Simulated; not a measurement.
CoMo: equation of state with r2SCAN

CoMo:

```
Mo Co
1.0
     2.69493    0.00000    0.00000
    -1.34746    2.33388    0.00000
     0.00000    0.00000    4.18362
Mo Co
1 1
Direct
  0.33333 0.66667 0.00000
  0.66667 0.33333 0.50000
```

The cell comes from a database or a generator and needn't be the stable form of this composition.

```
Program             : unnamed code
Task                : equation of state
Functional          : r2SCAN
Potentials or basis : all-electron LAPW, scalar-relativistic
Basis error allowed : 0.001 eV/atom
k mesh              : 11 × 11 × 7
Occupations         : fermi-dirac, width 0.05 eV
Spin                : collinear spin, ferromagnetic start
Starting moments    : [1.0, 2.0] μB
```

```json
{
  "Equilibrium volume": "13.10 Å³/atom (rough: see the caveat)",
  "Bulk modulus at fixed shape and positions": "215 GPa (rough)"
}
```

Energy against volume, from the lowest point:
| volume (Å³/atom) | energy (meV/atom) |
| --- | --- |
| 12.367 | 32.50 |
| 12.630 | 12.48 |
| 12.894 | 2.04 |
| 13.157 | 0.00 |
| 13.420 | 4.70 |
| 13.683 | 14.89 |
| 13.946 | 30.27 |

All runs of the series together: 9.8 min on 2 threads of Arm Neoverse V2 (shared host).

Caveat: the fit is doubtful: noisy points or a state that changes with volume; the cell was scaled at fixed shape and fractional positions, which overstates the stiffness of a crystal with free parameters, most of all of layers and chains; the starting moments weren't kept.
